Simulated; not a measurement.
Crystal: CsEu.

```xyz
2
Lattice="4.4644 0.0000 0.0000 -2.2322 3.8663 0.0000 0.0000 0.0000 8.0086" Properties=species:S:1:pos:R:3 pbc="T T T"
Eu    2.2322    1.2888    0.0000
Cs    0.0000    0.0000    4.0043
```

The cell comes from a database or a generator and needn't be the stable form of this composition.

Base run:

| Quantity | Value |
| --- | --- |
| Program | unnamed code |
| Functional | PBE |
| Potentials or basis | built-in PAW |
| Cutoff | 420 eV (not typed: the program's choice for these potentials) |
| k mesh | 7 × 7 × 4 |
| Occupations | fermi-dirac, width 0.05 eV |
| Spin | no spin polarisation |

Its results: band gap on the k mesh none (metal or under the smearing width); pressure -0.6 GPa.

Task: The run is repeated on the same cell with these changes: spin from no spin polarisation to collinear spin, random start. What comes out?

Result: Band gap on the k mesh none (metal or under the smearing width); pressure -0.2 GPa; net moment -7.72 μB per cell; site moments Eu -7.22; Cs -0.08 μB.

Caveats: without U or exact exchange the f levels are misplaced, which can close gaps and shift moments and volumes; spin-orbit coupling is left out, which moves the levels of the heavy elements (some runs).

Run times: of two timed runs behind this (PBE single point; inputs of 2 atoms), the shorter took 13 s of wall time and the longer 39 s, on 2 threads of Arm Neoverse V1. Launch command: `dft run input.yaml --threads 2 --pin off --max-ram 5632MiB --backend cpu --events-out ev --progress --plain --runs-dir out`. The hosts were shared with other jobs. The program was a development build.
